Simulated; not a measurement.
# CH3ClOSW: a spread of methods and bases

How do the results and run time of CH3ClOSW respond when the settings are drawn wide?

Method: the settings change from run to run; program: unnamed code, Gaussian basis.

### Step 1. The relaxed structure

The structure was relaxed beforehand with PBE0-D4 in a triple-zeta def2 set. W takes a core potential in def2 sets; no spin-orbit term is included.

SMILES `[CH3][W](=[O])(=[S])[Cl]`, 8 atoms, charge 0, spin multiplicity 1.

Atoms are counted from 1 here; the program's logs count them from 0.

Bond lengths: C1–W2 2.093 Å, C1–H6 1.096 Å, C1–H7 1.091 Å, C1–H8 1.094 Å, W2–O3 1.691 Å, W2–S4 2.124 Å, W2–Cl5 2.259 Å. Angles: W2–C1–H6 107.7°, W2–C1–H7 112.2°, W2–C1–H8 109.3°, H6–C1–H7 108.7°, H6–C1–H8 110.0°, H7–C1–H8 108.9°, C1–W2–O3 103.9°, C1–W2–S4 104.8°, C1–W2–Cl5 110.9°, O3–W2–S4 109.3°, O3–W2–Cl5 113.2°, S4–W2–Cl5 114.0°.

### Step 2. PBE0/def2-mTZVPP

Set apart from the defaults: charge -1, multiplicity 2, restricted open-shell orbitals, atoms shaken by 0.03 Å, D3(BJ) dispersion, the search for lower states set to light.

in.yaml

```yaml
crystal:
  periodic: [false, false, false]
  atoms:
    - {symbol: C, position_ang: [-0.937610, -0.151515, 0.677095]}
    - {symbol: W, position_ang: [0.812854, 0.125114, -0.551593]}
    - {symbol: O, position_ang: [1.994558, -0.781097, 0.313366]}
    - {symbol: S, position_ang: [0.416376, -0.890275, -2.345376]}
    - {symbol: Cl, position_ang: [1.332991, 2.337926, -0.748456]}
    - {symbol: H, position_ang: [-0.682472, 0.282579, 1.568612]}
    - {symbol: H, position_ang: [-1.160942, -1.206538, 0.767072]}
    - {symbol: H, position_ang: [-1.753307, 0.357367, 0.213131]}
basis:
  gaussian: {orbitals: def2-mTZVPP}
total_charge: -1
magnetization: {spin_polarized: false, initial_magnetization: 1}
hamiltonian: {xc: {name: PBE0}, dispersion: d3bj}
scf: {lower_state_search: light}
output: {forces: true}
```

Started as:

```console
$ dft run in.yaml --threads 4 --pin off --events-out ev --progress --plain --max-ram 10444MiB
```

Output, cut to the lines that bear on the results:

```text
Functional definition: PBE0
  name "PBE0"
  cite "Adamo & Barone, J. Chem. Phys. 110, 6158 (1999) doi:10.1063/1.478522"
  cite "Perdew, Burke & Ernzerhof, Phys. Rev. Lett. 77, 3865 (1996) doi:10.1103/PhysRevLett.77.3865"
  parent pbe
[...]
1428 factors; integrals over basis functions are off by at most 1.2e-3 eV
[...]
mean field -28312.00436230 eV, -1040.4469697487 hartree, gradient 4.3e-5 eV, S^2 0.750000; 2 other end points of the search recorded, 0 dependent functions left out
[...]
reference -28312.00439174 eV, -1040.4469708306 hartree; 33, 32 occupied and 115, 116 virtual orbitals, 1428 factors
Total energy: -28312.24008751 eV, -1040.4556324903 hartree
Atom 0 at    -0.937610    -0.151515     0.677095 Å, force     0.476979    -0.907475    -2.330739 eV/Å
Atom 1 at     0.812854     0.125114    -0.551593 Å, force     0.871466    -1.168745     1.859278 eV/Å
Atom 2 at     1.994558    -0.781097     0.313366 Å, force     0.141350     0.259175     0.657086 eV/Å
Atom 3 at     0.416376    -0.890275    -2.345376 Å, force    -0.973687    -1.115658    -2.768090 eV/Å
Atom 4 at     1.332991     2.337926    -0.748456 Å, force     0.151555     1.735594    -0.018139 eV/Å
Atom 5 at    -0.682472     0.282579     1.568612 Å, force     0.292187     1.054643     2.663743 eV/Å
Atom 6 at    -1.160942    -1.206538     0.767072 Å, force    -0.147161    -0.303880     0.178531 eV/Å
Atom 7 at    -1.753307     0.357367     0.213131 Å, force    -0.812689     0.446345    -0.241670 eV/Å
Dipole moment:    -0.211714     0.264098     0.298787 e Å
```

It took 6.5 s on 4 threads of Arm Neoverse V2, shared host; peak memory 0.61 GiB.

Largest force 3.139 eV/Å.

### Step 3. B97M-V/def2-mTZVP

Set apart from the defaults: high accuracy.

in.yaml

```yaml
crystal:
  periodic: [false, false, false]
  atoms:
    - {symbol: C, position_ang: [-0.908013, -0.162022, 0.649395]}
    - {symbol: W, position_ang: [0.819637, 0.101130, -0.502908]}
    - {symbol: O, position_ang: [2.000046, -0.775704, 0.331120]}
    - {symbol: S, position_ang: [0.394526, -0.866673, -2.344670]}
    - {symbol: Cl, position_ang: [1.321758, 2.293139, -0.712302]}
    - {symbol: H, position_ang: [-0.726018, 0.291464, 1.630599]}
    - {symbol: H, position_ang: [-1.152195, -1.216405, 0.790094]}
    - {symbol: H, position_ang: [-1.749742, 0.335071, 0.158672]}
basis:
  gaussian: {orbitals: def2-mTZVP}
hamiltonian: {xc: {name: B97M-V}}
accuracy: high
output: {forces: true}
```

The command is unchanged.

Output, cut to the lines that bear on the results:

```text
Functional definition: B97M-V
  name "B97M-V"
  cite "Mardirossian & Head-Gordon, J. Chem. Phys. 142, 074111 (2015) doi:10.1063/1.4907719"
  cite "Becke, J. Chem. Phys. 107, 8554 (1997) doi:10.1063/1.475007"
  cite "Vydrov & Van Voorhis, J. Chem. Phys. 133, 244103 (2010) doi:10.1063/1.3521275"
  # Of w^i u^j: cxij and so on, Table III.
[...]
  gx(w, u) = cx00 + cx01*u + cx02*u^2 + (cx10 + cx11*u)*w
  gss(w, u) = css00 + css02*u^2 + css10*w + (css32*w^3 + css42*w^4)*u^2
  gos(w, u) = cos00 + cos01*u + cos03*u^3 + cos10*w + cos32*w^3*u^2
[...]
      + integral(e_c_pw_mod_opposite_spin*gos(b97_w_opposite, b97_u_opposite)) + vv10(b, c)
2597 factors; integrals over basis functions are off by at most 3.0e-8 eV
[...]
mean field -28315.81146435 eV, -1040.5868781684 hartree, gradient 1.7e-8 eV, S^2 0.000000; 0 other end points of the search recorded, 0 dependent functions left out
[...]
reference -28315.81147067 eV, -1040.5868784006 hartree; 32, 32 occupied and 100, 100 virtual orbitals, 2597 factors
Total energy: -28315.81147067 eV, -1040.5868784006 hartree
Atom 0 at    -0.908013    -0.162022     0.649395 Å, force    -0.070089     0.002968     0.073478 eV/Å
Atom 1 at     0.819637     0.101130    -0.502908 Å, force    -0.335355     0.205933     0.267474 eV/Å
Atom 2 at     2.000046    -0.775704     0.331120 Å, force     0.497246    -0.370884     0.344472 eV/Å
Atom 3 at     0.394526    -0.866673    -2.344670 Å, force    -0.139575    -0.383573    -0.708391 eV/Å
Atom 4 at     1.321758     2.293139    -0.712302 Å, force     0.128362     0.554495    -0.036395 eV/Å
Atom 5 at    -0.726018     0.291464     1.630599 Å, force    -0.100326    -0.076282    -0.080500 eV/Å
Atom 6 at    -1.152195    -1.216405     0.790094 Å, force    -0.030570     0.147952     0.027175 eV/Å
Atom 7 at    -1.749742     0.335071     0.158672 Å, force     0.050307    -0.080608     0.112688 eV/Å
Dipole moment:    -0.397320     0.210617     0.262919 e Å
```

It took 47 s on 4 threads of Arm Neoverse V2, shared host; peak memory 0.86 GiB.

Largest force 0.818 eV/Å, dipole 2.50 D.

### Step 4. B2GP-PLYP/def2-mTZVPP

This run has coordinates scaled by 1.12, high accuracy, the search for lower states set to light.

in.yaml

```yaml
crystal:
  periodic: [false, false, false]
  atoms:
    - {symbol: C, position_ang: [-1.016974, -0.181464, 0.727322]}
    - {symbol: W, position_ang: [0.917994, 0.113266, -0.563257]}
    - {symbol: O, position_ang: [2.240052, -0.868789, 0.370854]}
    - {symbol: S, position_ang: [0.441869, -0.970674, -2.626030]}
    - {symbol: Cl, position_ang: [1.480369, 2.568315, -0.797778]}
    - {symbol: H, position_ang: [-0.813140, 0.326439, 1.826270]}
    - {symbol: H, position_ang: [-1.290458, -1.362374, 0.884905]}
    - {symbol: H, position_ang: [-1.959712, 0.375280, 0.177712]}
basis:
  gaussian: {orbitals: def2-mTZVPP}
hamiltonian: {xc: {name: B2GP-PLYP}}
accuracy: high
scf: {lower_state_search: light}
```

The command is unchanged.

Output, cut to the lines that bear on the results:

```text
Functional definition: B2GP-PLYP
  name "B2GP-PLYP"
  cite "Karton, Tarnopolsky, Lamère, Schatz & Martin, J. Phys. Chem. A 112, 12868 (2008) doi:10.1021/jp801805p"
  cite "Becke, Phys. Rev. A 38, 3098 (1988) doi:10.1103/PhysRevA.38.3098"
  cite "Lee, Yang & Parr, Phys. Rev. B 37, 785 (1988) doi:10.1103/PhysRevB.37.785"
[...]
2945 factors; integrals over basis functions are off by at most 1.6e-8 eV
[...]
mean field -28287.62894628 eV, -1039.5511897321 hartree, gradient 5.2e-8 eV, S^2 0.000000; 0 other end points of the search recorded, 0 dependent functions left out; unrestricted orbitals would lower it
12 core orbitals not correlated: weight in the atoms' cores, before any rotation towards them, 1.000 or more for the frozen orbitals, at most 0.000 for the correlated occupied ones
reference -28287.62896739 eV, -1039.5511905081 hartree; 20, 20 occupied and 116, 116 virtual orbitals, 2945 factors
second order -36.98688391 eV of doubles, -0.00000000 eV of singles
Total energy: -28300.94424560 eV, -1040.0405179568 hartree
```

Run time: 11 s. Hardware: 4 threads of Arm Neoverse V2, shared host; peak memory 0.77 GiB.

### Step 5. B2GP-PLYP/def2-SVP

This run has a point charge of 0.50 e beside it, the search for lower states set to full.

in.yaml

```yaml
crystal:
  periodic: [false, false, false]
  atoms:
    - {symbol: C, position_ang: [-0.908013, -0.162022, 0.649395]}
    - {symbol: W, position_ang: [0.819637, 0.101130, -0.502908]}
    - {symbol: O, position_ang: [2.000046, -0.775704, 0.331120]}
    - {symbol: S, position_ang: [0.394526, -0.866673, -2.344670]}
    - {symbol: Cl, position_ang: [1.321758, 2.293139, -0.712302]}
    - {symbol: H, position_ang: [-0.726018, 0.291464, 1.630599]}
    - {symbol: H, position_ang: [-1.152195, -1.216405, 0.790094]}
    - {symbol: H, position_ang: [-1.749742, 0.335071, 0.158672]}
basis:
  gaussian: {orbitals: def2-SVP, point_charges: [{charge: 0.50, position_ang: [5.524, 0.072, 0.109]}]}
hamiltonian: {xc: {name: B2GP-PLYP}}
scf: {lower_state_search: full}
output: {forces: true}
```

Same command.

Output, cut to the lines that bear on the results:

```text
Functional definition: B2GP-PLYP
  name "B2GP-PLYP"
  cite "Karton, Tarnopolsky, Lamère, Schatz & Martin, J. Phys. Chem. A 112, 12868 (2008) doi:10.1021/jp801805p"
  cite "Becke, Phys. Rev. A 38, 3098 (1988) doi:10.1103/PhysRevA.38.3098"
  cite "Lee, Yang & Parr, Phys. Rev. B 37, 785 (1988) doi:10.1103/PhysRevB.37.785"
[...]
1062 factors; integrals over basis functions are off by at most 1.3e-3 eV
[...]
mean field -28280.30177230 eV, -1039.2819210550 hartree, gradient 2.7e-6 eV, S^2 0.000000; 3 other end points of the search recorded, 0 dependent functions left out
12 core orbitals not correlated: weight in the atoms' cores, before any rotation towards them, 1.000 or more for the frozen orbitals, at most 0.000 for the correlated occupied ones
reference -28280.30191387 eV, -1039.2819262575 hartree; 20, 20 occupied and 79, 79 virtual orbitals, 1062 factors
second order -32.17332035 eV of doubles, -0.00000000 eV of singles
[...]
Total energy: -28291.88430919 eV, -1039.7075714349 hartree
Atom 0 at    -0.908013    -0.162022     0.649395 Å, force     0.009352    -0.091708    -0.005987 eV/Å
Atom 1 at     0.819637     0.101130    -0.502908 Å, force    -1.280370     0.960735    -0.308440 eV/Å
Atom 2 at     2.000046    -0.775704     0.331120 Å, force     1.431815    -0.983259     0.837681 eV/Å
Atom 3 at     0.394526    -0.866673    -2.344670 Å, force    -0.087390    -0.372408    -0.558981 eV/Å
Atom 4 at     1.321758     2.293139    -0.712302 Å, force     0.194761     0.562673    -0.080301 eV/Å
Atom 5 at    -0.726018     0.291464     1.630599 Å, force     0.052451     0.089695     0.164889 eV/Å
Atom 6 at    -1.152195    -1.216405     0.790094 Å, force    -0.089680    -0.227123     0.043073 eV/Å
Atom 7 at    -1.749742     0.335071     0.158672 Å, force    -0.170650     0.095292    -0.102713 eV/Å
Dipole moment:    -0.562649     0.160890     0.160653 e Å
```

It took 8.5 s on 4 threads of Arm Neoverse V2, shared host; peak memory 0.29 GiB.

Largest force 1.928 eV/Å, dipole 2.91 D.

### Step 6. B97M-V/def2-SVP

Options: high accuracy.

in.yaml, as its differences from that of step 5:

```diff
@@ -12,5 +12,4 @@
 basis:
-  gaussian: {orbitals: def2-SVP, point_charges: [{charge: 0.50, position_ang: [5.524, 0.072, 0.109]}]}
-hamiltonian: {xc: {name: B2GP-PLYP}}
-scf: {lower_state_search: full}
-output: {forces: true}
+  gaussian: {orbitals: def2-SVP}
+hamiltonian: {xc: {name: B97M-V}}
+accuracy: high
```

Launched as before.

Output, cut to the lines that bear on the results:

```text
Functional definition: B97M-V
  name "B97M-V"
  cite "Mardirossian & Head-Gordon, J. Chem. Phys. 142, 074111 (2015) doi:10.1063/1.4907719"
  cite "Becke, J. Chem. Phys. 107, 8554 (1997) doi:10.1063/1.475007"
  cite "Vydrov & Van Voorhis, J. Chem. Phys. 133, 244103 (2010) doi:10.1063/1.3521275"
  # Of w^i u^j: cxij and so on, Table III.
[...]
  gx(w, u) = cx00 + cx01*u + cx02*u^2 + (cx10 + cx11*u)*w
  gss(w, u) = css00 + css02*u^2 + css10*w + (css32*w^3 + css42*w^4)*u^2
  gos(w, u) = cos00 + cos01*u + cos03*u^3 + cos10*w + cos32*w^3*u^2
[...]
      + integral(e_c_pw_mod_opposite_spin*gos(b97_w_opposite, b97_u_opposite)) + vv10(b, c)
2466 factors; integrals over basis functions are off by at most 7.1e-9 eV
[...]
mean field -28304.76687455 eV, -1040.1809969796 hartree, gradient 1.7e-8 eV, S^2 0.000000; 0 other end points of the search recorded, 0 dependent functions left out
reference -28304.76688363 eV, -1040.1809973132 hartree; 32, 32 occupied and 79, 79 virtual orbitals, 2466 factors
Total energy: -28304.76688363 eV, -1040.1809973132 hartree
```

Run time: 38 s. Hardware: 4 threads of Arm Neoverse V2, shared host; peak memory 0.77 GiB.

### Step 7. wPBEh/def2-SVP

This run has charge +1, multiplicity 2, atoms shaken by 0.08 Å.

in.yaml

```yaml
crystal:
  periodic: [false, false, false]
  atoms:
    - {symbol: C, position_ang: [-1.014816, -0.068663, 0.517546]}
    - {symbol: W, position_ang: [0.821960, 0.018320, -0.490561]}
    - {symbol: O, position_ang: [1.929382, -0.723912, 0.309966]}
    - {symbol: S, position_ang: [0.438284, -0.800864, -2.231111]}
    - {symbol: Cl, position_ang: [1.225736, 2.381201, -0.594268]}
    - {symbol: H, position_ang: [-0.790648, 0.356244, 1.594027]}
    - {symbol: H, position_ang: [-1.140865, -1.328696, 0.706299]}
    - {symbol: H, position_ang: [-1.819284, 0.213966, 0.093428]}
basis:
  gaussian: {orbitals: def2-SVP}
total_charge: 1
magnetization: {spin_polarized: true, initial_magnetization: 1}
hamiltonian: {xc: {name: wPBEh}}
output: {forces: true}
```

Same command.

Output, cut to the lines that bear on the results:

```text
Functional definition: wPBEh
  name "wPBEh"
  cite "Heyd, Scuseria & Ernzerhof, J. Chem. Phys. 118, 8207 (2003) doi:10.1063/1.1564060"
  cite "Krukau, Vydrov, Izmaylov & Scuseria, J. Chem. Phys. 125, 224106 (2006) doi:10.1063/1.2404663"
  cite "Heyd & Scuseria, J. Chem. Phys. 120, 7274 (2004) doi:10.1063/1.1668634"
  cite "Ernzerhof & Perdew, J. Chem. Phys. 109, 3313 (1998) doi:10.1063/1.476928"
  cite "Perdew, Burke & Ernzerhof, Phys. Rev. Lett. 77, 3865 (1996) doi:10.1103/PhysRevLett.77.3865"
  parent pbe
[...]
1061 factors; integrals over basis functions are off by at most 1.0e-3 eV
93 factors; integrals over basis functions are off by at most 4.6e-7 eV
[...]
mean field -28287.87704033 eV, -1039.5603070204 hartree, gradient 2.5e-5 eV, S^2 0.761227; 9 other end points of the search recorded, 0 dependent functions left out
[...]
reference -28287.87709708 eV, -1039.5603091058 hartree; 32, 31 occupied and 79, 80 virtual orbitals, 1061 factors
Total energy: -28287.87709708 eV, -1039.5603091058 hartree
Atom 0 at    -1.014816    -0.068663     0.517546 Å, force     7.531452    -6.138418     5.829905 eV/Å
Atom 1 at     0.821960     0.018320    -0.490561 Å, force    -6.148217    13.888570     3.836093 eV/Å
Atom 2 at     1.929382    -0.723912     0.309966 Å, force     7.450372    -6.101866     5.506063 eV/Å
Atom 3 at     0.438284    -0.800864    -2.231111 Å, force    -1.707090    -4.749425    -9.313807 eV/Å
Atom 4 at     1.225736     2.381201    -0.594268 Å, force    -0.261383    -2.271934    -0.173030 eV/Å
Atom 5 at    -0.790648     0.356244     1.594027 Å, force    -0.570773    -0.564770    -1.839421 eV/Å
Atom 6 at    -1.140865    -1.328696     0.706299 Å, force     0.200834     3.260105    -0.301228 eV/Å
Atom 7 at    -1.819284     0.213966     0.093428 Å, force    -6.495196     2.677738    -3.544575 eV/Å
Dipole moment:    -0.487503    -0.426333    -0.157714 e Å
```

Run time: 11 s. Hardware: 4 threads of Arm Neoverse V2, shared host; peak memory 0.45 GiB.

Largest force 15.666 eV/Å, ⟨S²⟩ 0.761.

### Step 8. CAM-B3LYP/def2-TZVPP

This run has D4 dispersion, the search for lower states set to full.

in.yaml

```yaml
crystal:
  periodic: [false, false, false]
  atoms:
    - {symbol: C, position_ang: [-0.908013, -0.162022, 0.649395]}
    - {symbol: W, position_ang: [0.819637, 0.101130, -0.502908]}
    - {symbol: O, position_ang: [2.000046, -0.775704, 0.331120]}
    - {symbol: S, position_ang: [0.394526, -0.866673, -2.344670]}
    - {symbol: Cl, position_ang: [1.321758, 2.293139, -0.712302]}
    - {symbol: H, position_ang: [-0.726018, 0.291464, 1.630599]}
    - {symbol: H, position_ang: [-1.152195, -1.216405, 0.790094]}
    - {symbol: H, position_ang: [-1.749742, 0.335071, 0.158672]}
basis:
  gaussian: {orbitals: def2-TZVPP}
hamiltonian: {xc: {name: CAM-B3LYP}, dispersion: d4}
scf: {lower_state_search: full}
```

The command is unchanged.

Output, cut to the lines that bear on the results:

```text
Functional definition: CAM-B3LYP
  name "CAM-B3LYP"
  cite "Yanai, Tew & Handy, Chem. Phys. Lett. 393, 51 (2004) doi:10.1016/j.cplett.2004.06.011"
  cite "Iikura, Tsuneda, Yanai & Hirao, J. Chem. Phys. 115, 3540 (2001) doi:10.1063/1.1383587"
  cite "Becke, Phys. Rev. A 38, 3098 (1988) doi:10.1103/PhysRevA.38.3098"
  cite "Lee, Yang & Parr, Phys. Rev. B 37, 785 (1988) doi:10.1103/PhysRevB.37.785"
  cite "Vosko, Wilk & Nusair, Can. J. Phys. 58, 1200 (1980) doi:10.1139/p80-159"
[...]
  # Exact exchange under (alpha + beta erf(omega r))/r, Becke's under what is left of 1/r.
[...]
1484 factors; their error is unknown
301 factors; integrals over basis functions are off by at most 1.6e-5 eV
[...]
mean field -28321.37990845 eV, -1040.7915147148 hartree, gradient 5.2e-5 eV, S^2 0.000000; 3 other end points of the search recorded, 0 dependent functions left out
reference -28321.38004115 eV, -1040.7915195912 hartree; 32, 32 occupied and 212, 212 virtual orbitals, 1484 factors
Total energy: -28321.61308042 eV, -1040.8000836267 hartree
```

Run time: 12 s. Hardware: 4 threads of Arm Neoverse V2, shared host; peak memory 0.94 GiB.

### Step 9. HSE06/def2-TZVP

This run has a point charge of -1.00 e beside it.

in.yaml, as its differences from that of step 8:

```diff
@@ -12,4 +12,3 @@
 basis:
-  gaussian: {orbitals: def2-TZVPP}
-hamiltonian: {xc: {name: CAM-B3LYP}, dispersion: d4}
-scf: {lower_state_search: full}
+  gaussian: {orbitals: def2-TZVP, point_charges: [{charge: -1.00, position_ang: [5.572, 0.957, -0.543]}]}
+hamiltonian: {xc: {name: HSE06}}
```

Launched as before.

Output, cut to the lines that bear on the results:

```text
Functional definition: HSE06
  name "HSE06"
  cite "Heyd, Scuseria & Ernzerhof, J. Chem. Phys. 118, 8207 (2003) doi:10.1063/1.1564060"
  cite "Krukau, Vydrov, Izmaylov & Scuseria, J. Chem. Phys. 125, 224106 (2006) doi:10.1063/1.2404663"
  cite "Heyd & Scuseria, J. Chem. Phys. 120, 7274 (2004) doi:10.1063/1.1668634"
  cite "Ernzerhof & Perdew, J. Chem. Phys. 109, 3313 (1998) doi:10.1063/1.476928"
  cite "Perdew, Burke & Ernzerhof, Phys. Rev. Lett. 77, 3865 (1996) doi:10.1103/PhysRevLett.77.3865"
  parent pbe
[...]
  # The whole range is PBE's own exchange, as in plane waves. The composition of these papers is wPBEh.
[...]
1402 factors; their error is unknown
95 factors; integrals over basis functions are off by at most 2.6e-7 eV
[...]
mean field -28311.24574763 eV, -1040.4190911737 hartree, gradient 4.1e-5 eV, S^2 0.000000; 0 other end points of the search recorded, 0 dependent functions left out
reference -28311.24578823 eV, -1040.4190926659 hartree; 32, 32 occupied and 162, 162 virtual orbitals, 1402 factors
Total energy: -28311.24578823 eV, -1040.4190926659 hartree
```

It took 2.9 s on 4 threads of Arm Neoverse V2, shared host; peak memory 0.42 GiB.

### Step 10. All runs side by side

```
                level  charge  multiplicity               geometry  functions  energy (eV)   time
     PBE0/def2-mTZVPP      -1             2                 shaken        148   -28312.240  6.5 s
    B97M-V/def2-mTZVP       0             1                relaxed        132   -28315.811   47 s
B2GP-PLYP/def2-mTZVPP       0             1                 scaled        148   -28300.944   11 s
   B2GP-PLYP/def2-SVP       0             1  relaxed, point charge        111   -28291.884  8.5 s
      B97M-V/def2-SVP       0             1                relaxed        111   -28304.767   38 s
       wPBEh/def2-SVP       1             2                 shaken        111   -28287.877   11 s
 CAM-B3LYP/def2-TZVPP       0             1                relaxed        244   -28321.613   12 s
      HSE06/def2-TZVP       0             1  relaxed, point charge        194   -28311.246  2.9 s
```

### Step 11. Summary of results

| quantity | value |
| --- | --- |
| runs | 8 |
| quickest | HSE06/def2-TZVP, 2.9 s |
| slowest | B97M-V/def2-mTZVP, 47 s |
| spread of total energies, same state and geometry | 16.8 eV |

What this shows: B97M-V/def2-mTZVP took 16 times as long as HSE06/def2-TZVP. The jobs differ in tasks and options as well as level. The totals spread over 17 eV; they can't be compared across methods or bases. At the PBE0-D4/def2-TZVP geometry and in the same state, runs without warnings or point charges leave forces up to 0.82 eV/Å (B97M-V/def2-mTZVP).
